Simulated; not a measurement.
The system is CuO2.

```
Cu O
1.0
     1.41261   -5.21075    0.00000
     1.41261    5.21075    0.00000
     0.00000    0.00000    4.34342
Cu O
2 4
Cartesian
  1.4126 3.4677 3.2576
  1.4126 -3.4677 1.0859
  1.4126 -3.0115 3.2576
  1.4126 3.0115 1.0859
  1.4126 -0.5366 3.2576
  1.4126 0.5366 1.0859
```

The cell comes from a database or a generator and needn't be the stable form of this composition.

Base run:

| Property | Result |
| --- | --- |
| Program | unnamed code |
| Functional | PBEsol |
| Potentials or basis | built-in PAW |
| Cutoff | 420 eV |
| Density cutoff | 1680 eV |
| k mesh | 10 × 10 × 6 |
| Occupations | fermi-dirac, width 0.05 eV |
| Spin | no spin polarisation |

Its results: band gap on the k mesh none (metal or under the smearing width); pressure -8.7 GPa; largest force 0.517 eV/Å.

Task: After a change of settings the same cell gave: band gap on the k mesh none (metal or under the smearing width); pressure -1.7 GPa; largest force 0.249 eV/Å. Which change was it?
A. functional from PBEsol to PBE
B. k mesh from 10 × 10 × 6 to 8 × 8 × 6
C. functional from PBEsol to LDA
D. functional from PBEsol to r2SCAN; cutoff from 420 eV to 500 eV; density cutoff from 1680 eV to 2000 eV

Result: A.

PBE binds less tightly than PBEsol, so the same cell stands under more pressure.

Caveats: the run has no spin polarisation; semilocal functionals often make such compounds metallic where correlation or magnetic order opens a gap, which also shifts bond lengths; the PAW data sets come from PBE, with cores solved anew for the run's functional, which leaves a small shift of forces and pressure (some runs).

Not every run made on this cell is shown here.

Time and hardware: 5 timed runs behind this (inputs of 6 atoms) needed 13 to 47 s of wall time each (median 27 s), on 1 to 2 threads of various AMD EPYC, Arm Neoverse and Intel Xeon processors. Of these: PBE band structure, 19 s on 2 threads; LDA band structure, 27 s on 2 threads; r2SCAN band structure, 40 s on 2 threads; PBEsol band structure, 47 s on one thread. Each time covers all that its run computed. The hosts were shared, and the program was a development build.
